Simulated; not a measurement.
# C₂H₆SSi: a spread of methods and bases

How do the results and run time of C₂H₆SSi respond when the settings are drawn wide?

The runs use an electronic-structure code, Gaussian basis; the settings change from run to run.

### 1 The geometry

An earlier PBE0-D4 in a triple-zeta def2 set relaxation fixed the geometry.

SMILES `[SiH3]/C=C\S`, 10 atoms, charge 0, spin multiplicity 1.

Atoms are counted from 1 here; the program's logs count them from 0.

Bond lengths: Si1–C2 1.855 Å, Si1–H5 1.485 Å, Si1–H6 1.490 Å, Si1–H7 1.491 Å, C2–C3 1.336 Å, C2–H8 1.087 Å, C3–S4 1.740 Å, C3–H9 1.088 Å, S4–H10 1.345 Å. Angles: C2–Si1–H5 109.3°, C2–Si1–H6 111.5°, C2–Si1–H7 111.1°, H5–Si1–H6 108.9°, H5–Si1–H7 109.0°, H6–Si1–H7 107.0°, Si1–C2–C3 126.4°, Si1–C2–H8 117.8°, C3–C2–H8 115.7°, C2–C3–S4 129.2°, C2–C3–H9 120.8°, S4–C3–H9 110.0°, C3–S4–H10 98.0°.

### 2 B97/aug-cc-pVDZ

This run has charge +1, multiplicity 2, atoms shaken by 0.08 Å, density fitting with def2-universal-jkfit, high accuracy.

Input file in.yaml:

```yaml
crystal:
  periodic: [false, false, false]
  atoms:
    - {symbol: Si, position_ang: [-1.263914, 0.287741, -0.382013]}
    - {symbol: C, position_ang: [0.071637, -0.871389, 0.159642]}
    - {symbol: C, position_ang: [1.313528, -0.668876, 0.413522]}
    - {symbol: S, position_ang: [1.983120, 0.929519, 0.276909]}
    - {symbol: H, position_ang: [-2.407241, -0.542751, -0.756840]}
    - {symbol: H, position_ang: [-1.726649, 1.201392, 0.727040]}
    - {symbol: H, position_ang: [-0.829351, 1.040630, -1.625891]}
    - {symbol: H, position_ang: [-0.325306, -2.020597, 0.406398]}
    - {symbol: H, position_ang: [1.901710, -1.391053, 0.882925]}
    - {symbol: H, position_ang: [1.025916, 1.534173, -0.095519]}
basis:
  gaussian: {orbitals: aug-cc-pVDZ, fitting: {mean_field: def2-universal-jkfit}}
total_charge: 1
magnetization: {spin_polarized: true, initial_magnetization: 1}
hamiltonian: {xc: {name: B97}}
accuracy: high
```

Run with:

```sh
> dft run in.yaml --threads 2 --pin off --events-out ev --progress --plain --max-ram 4352MiB
```

Output:

```text
Functional definition: B97
  name "B97"
  cite "Becke, J. Chem. Phys. 107, 8554 (1997) doi:10.1063/1.475007"
  parameter cx = 0.1943
  parameter cx0 = 0.8094
  parameter cx1 = 0.5073
  parameter cx2 = 0.7481
  parameter css0 = 0.1737
  parameter css1 = 2.3487
  parameter css2 = -2.4868
  parameter cos0 = 0.9454
  parameter cos1 = 0.7471
  parameter cos2 = -4.5961
  exchange = spin_sum(e_x_unif_s*poly(b97_u_x, cx0, cx1, cx2)) + cx*exact_x
  correlation = spin_sum(e_c_pw_same_spin*poly(b97_u_same, css0, css1, css2))
      + integral(e_c_pw_opposite_spin*poly(b97_u_opposite, cos0, cos1, cos2))
514 factors; integrals over basis functions are off by at most 3.4e-1 eV
mean field evaluation 1: about -20853.6347 eV, gradient 5.7e1 eV
mean field evaluation 2: about -20791.9043 eV, gradient 1.1e2 eV
mean field evaluation 4: about -20870.7712 eV, gradient 7.2e0 eV
mean field evaluation 8: about -20871.1326 eV, gradient 2.5e-1 eV
mean field evaluation 16: about -20871.1330 eV, gradient 1.3e-4 eV
mean field -20871.13301452 eV, -766.9999913216 hartree, gradient 4.3e-8 eV, S^2 0.757803; 0 other end points of the search recorded, 0 dependent functions left out
reference -20871.13302413 eV, -766.9999916749 hartree; 24, 23 occupied and 130, 131 virtual orbitals, 514 factors
Total energy: -20871.13302413 eV, -766.9999916749 hartree
```

Wall time 55 s (2 threads of Arm Neoverse V1, shared host); peak memory 0.88 GiB.

⟨S²⟩ 0.758.

### 3 RPA/6-31G

Options: charge +1, multiplicity 2, correlated electrons set to all.

Input file in.yaml:

```yaml
crystal:
  periodic: [false, false, false]
  atoms:
    - {symbol: Si, position_ang: [-1.270639, 0.286356, -0.407596]}
    - {symbol: C, position_ang: [0.023559, -0.892573, 0.207057]}
    - {symbol: C, position_ang: [1.294698, -0.596838, 0.492836]}
    - {symbol: S, position_ang: [2.120193, 0.930507, 0.378881]}
    - {symbol: H, position_ang: [-2.467571, -0.478668, -0.839377]}
    - {symbol: H, position_ang: [-1.672608, 1.254575, 0.650790]}
    - {symbol: H, position_ang: [-0.764341, 1.084767, -1.560651]}
    - {symbol: H, position_ang: [-0.265846, -1.929665, 0.359176]}
    - {symbol: H, position_ang: [1.977273, -1.362393, 0.855002]}
    - {symbol: H, position_ang: [1.108380, 1.652832, -0.133218]}
basis:
  gaussian: {orbitals: 6-31G}
total_charge: 1
magnetization: {spin_polarized: true, initial_magnetization: 1}
hamiltonian: {xc: {name: HF}}
correlation: {method: rpa, electrons: all}
```

Same command.

Output:

```text
Functional definition: HF
  name "HF"
  cite "Fock, Z. Phys. 61, 126 (1930) doi:10.1007/BF01340294"
  parent pbe
  exchange = exact_x
  correlation = 0
726 factors; integrals over basis functions are off by at most 2.6e-4 eV
mean field evaluation 1: about -20819.7225 eV, gradient 1.8e1 eV
mean field evaluation 2: about -20819.7304 eV, gradient 1.8e1 eV
mean field evaluation 4: about -20822.0896 eV, gradient 2.4e0 eV
mean field evaluation 8: about -20822.2119 eV, gradient 2.8e-1 eV
mean field evaluation 16: about -20821.3666 eV, gradient 4.6e0 eV
mean field -20822.21929963 eV, -765.2024454541 hartree, gradient 2.3e-6 eV, S^2 0.861631; 2 other end points of the search recorded, 0 dependent functions left out
reference -20822.21929963 eV, -765.2024454541 hartree; 24, 23 occupied and 32, 33 virtual orbitals, 726 factors
Total energy: -20831.44056470 eV, -765.5413206950 hartree
```

Wall time 1.1 s (2 threads of Arm Neoverse V1, shared host).

⟨S²⟩ 0.862. The spin excess of 0.11 shows a contaminated determinant.

### 4 r2SCAN50/ANO-RCC-VTZP

This run has charge +1, multiplicity 2, coordinates scaled by 1.12, high accuracy.

Input file in.yaml:

```yaml
crystal:
  periodic: [false, false, false]
  atoms:
    - {symbol: Si, position_ang: [-1.423116, 0.320719, -0.456508]}
    - {symbol: C, position_ang: [0.026386, -0.999682, 0.231904]}
    - {symbol: C, position_ang: [1.450061, -0.668458, 0.551977]}
    - {symbol: S, position_ang: [2.374616, 1.042168, 0.424347]}
    - {symbol: H, position_ang: [-2.763680, -0.536108, -0.940102]}
    - {symbol: H, position_ang: [-1.873321, 1.405125, 0.728885]}
    - {symbol: H, position_ang: [-0.856061, 1.214939, -1.747929]}
    - {symbol: H, position_ang: [-0.297747, -2.161224, 0.402277]}
    - {symbol: H, position_ang: [2.214546, -1.525881, 0.957603]}
    - {symbol: H, position_ang: [1.241386, 1.851172, -0.149205]}
basis:
  gaussian: {orbitals: ANO-RCC-VTZP}
total_charge: 1
magnetization: {spin_polarized: true, initial_magnetization: 1}
hamiltonian: {xc: {name: r2SCAN50}}
accuracy: high
```

Same command.

Output:

```text
Functional definition: r2SCAN50
  name "r2SCAN50"
  cite "Bursch, Neugebauer, Ehlert & Grimme, J. Chem. Phys. 156, 134105 (2022) doi:10.1063/5.0086040"
  cite "Furness, Kaplan, Ning, Perdew & Sun, J. Phys. Chem. Lett. 11, 8208 (2020) doi:10.1021/acs.jpclett.0c02405"
  cite "Furness, Kaplan, Ning, Perdew & Sun, J. Phys. Chem. Lett. 11, 9248 (2020) doi:10.1021/acs.jpclett.0c03077"
  parent r2scan
  parameter a = 0.5
  parameter k0 = 0.174
  parameter k1 = 0.065
  parameter a1 = 4.9479
  exchange = (1 - a)*r2scan_x(k0 = k0, k1 = k1, a1 = a1) + a*exact_x
  correlation = r2scan_c
4079 factors; integrals over basis functions are off by at most 3.6e-9 eV
mean field evaluation 1: about -20911.3763 eV, gradient 3.0e1 eV
mean field evaluation 2: about -20906.2135 eV, gradient 4.1e1 eV
mean field evaluation 4: about -20916.8936 eV, gradient 2.7e0 eV
mean field evaluation 8: about -20917.0160 eV, gradient 3.0e-1 eV
mean field evaluation 16: about -20917.0203 eV, gradient 9.3e-3 eV
mean field evaluation 32: about -20917.0204 eV, gradient 1.1e-5 eV
mean field -20917.02035201 eV, -768.6863198709 hartree, gradient 9.1e-8 eV, S^2 0.811761; 2 other end points of the search recorded, 0 dependent functions left out
reference -20917.02035445 eV, -768.6863199604 hartree; 24, 23 occupied and 188, 189 virtual orbitals, 4079 factors
Total energy: -20917.02035445 eV, -768.6863199604 hartree
Relativity: scalar
```

It took 3.1 min on 2 threads of Arm Neoverse V1, shared host; peak memory 1.9 GiB.

⟨S²⟩ 0.812.

### 5 B97/x2c-TZVPPall

This run has a grid of angular degree 23, the search for lower states set to full.

Input file in.yaml:

```yaml
crystal:
  periodic: [false, false, false]
  atoms:
    - {symbol: Si, position_ang: [-1.270639, 0.286356, -0.407596]}
    - {symbol: C, position_ang: [0.023559, -0.892573, 0.207057]}
    - {symbol: C, position_ang: [1.294698, -0.596838, 0.492836]}
    - {symbol: S, position_ang: [2.120193, 0.930507, 0.378881]}
    - {symbol: H, position_ang: [-2.467571, -0.478668, -0.839377]}
    - {symbol: H, position_ang: [-1.672608, 1.254575, 0.650790]}
    - {symbol: H, position_ang: [-0.764341, 1.084767, -1.560651]}
    - {symbol: H, position_ang: [-0.265846, -1.929665, 0.359176]}
    - {symbol: H, position_ang: [1.977273, -1.362393, 0.855002]}
    - {symbol: H, position_ang: [1.108380, 1.652832, -0.133218]}
basis:
  gaussian: {orbitals: x2c-TZVPPall, final_grid: {core_spheres: 8, valence_spheres: 7, degree: 23}}
hamiltonian: {xc: {name: B97}}
scf: {lower_state_search: full}
output: {forces: true}
```

Same command.

Output:

```text
Functional definition: B97
  name "B97"
  cite "Becke, J. Chem. Phys. 107, 8554 (1997) doi:10.1063/1.475007"
  parameter cx = 0.1943
  parameter cx0 = 0.8094
  parameter cx1 = 0.5073
  parameter cx2 = 0.7481
  parameter css0 = 0.1737
  parameter css1 = 2.3487
  parameter css2 = -2.4868
  parameter cos0 = 0.9454
  parameter cos1 = 0.7471
  parameter cos2 = -4.5961
  exchange = spin_sum(e_x_unif_s*poly(b97_u_x, cx0, cx1, cx2)) + cx*exact_x
  correlation = spin_sum(e_c_pw_same_spin*poly(b97_u_same, css0, css1, css2))
      + integral(e_c_pw_opposite_spin*poly(b97_u_opposite, cos0, cos1, cos2))
1320 factors; their error is unknown
mean field evaluation 1: about -20920.2184 eV, gradient 6.1e1 eV
mean field evaluation 2: about -20903.1496 eV, gradient 9.5e1 eV
mean field evaluation 4: about -20929.1409 eV, gradient 7.2e0 eV
mean field evaluation 8: about -20929.2930 eV, gradient 3.4e-1 eV
mean field evaluation 16: about -20929.2932 eV, gradient 2.0e-5 eV
mean field -20929.29317856 eV, -769.1373379277 hartree, gradient 2.1e-5 eV, S^2 0.000000; 0 other end points of the search recorded, 0 dependent functions left out
the calculation of the forces begins
reference -20929.29320132 eV, -769.1373387642 hartree; 24, 24 occupied and 206, 206 virtual orbitals, 1320 factors
Total energy: -20929.29320132 eV, -769.1373387642 hartree
Relativity: scalar
Atom 0 at    -1.270639     0.286356    -0.407596 Å, force    -0.155152     0.074542    -0.058794 eV/Å
Atom 1 at     0.023559    -0.892573     0.207057 Å, force    -0.238909    -0.147793    -0.035631 eV/Å
Atom 2 at     1.294698    -0.596838     0.492836 Å, force     0.153434    -0.236555     0.095693 eV/Å
Atom 3 at     2.120193     0.930507     0.378881 Å, force     0.236998     0.305534     0.001706 eV/Å
Atom 4 at    -2.467571    -0.478668    -0.839377 Å, force     0.016051     0.017207     0.006741 eV/Å
Atom 5 at    -1.672608     1.254575     0.650790 Å, force    -0.003285    -0.014732    -0.025965 eV/Å
Atom 6 at    -0.764341     1.084767    -1.560651 Å, force    -0.028900    -0.012659     0.016917 eV/Å
Atom 7 at    -0.265846    -1.929665     0.359176 Å, force    -0.007312    -0.020646     0.002678 eV/Å
Atom 8 at     1.977273    -1.362393     0.855002 Å, force     0.013562    -0.008049     0.005779 eV/Å
Atom 9 at     1.108380     1.652832    -0.133218 Å, force     0.013514     0.043151    -0.009123 eV/Å
Dipole moment:     0.009181    -0.109557     0.020706 e Å
```

It took 6 s on 2 threads of Arm Neoverse V1, shared host; peak memory 0.61 GiB.

Largest force 0.387 eV/Å, dipole 0.54 D.

[end of part 1 of 2]
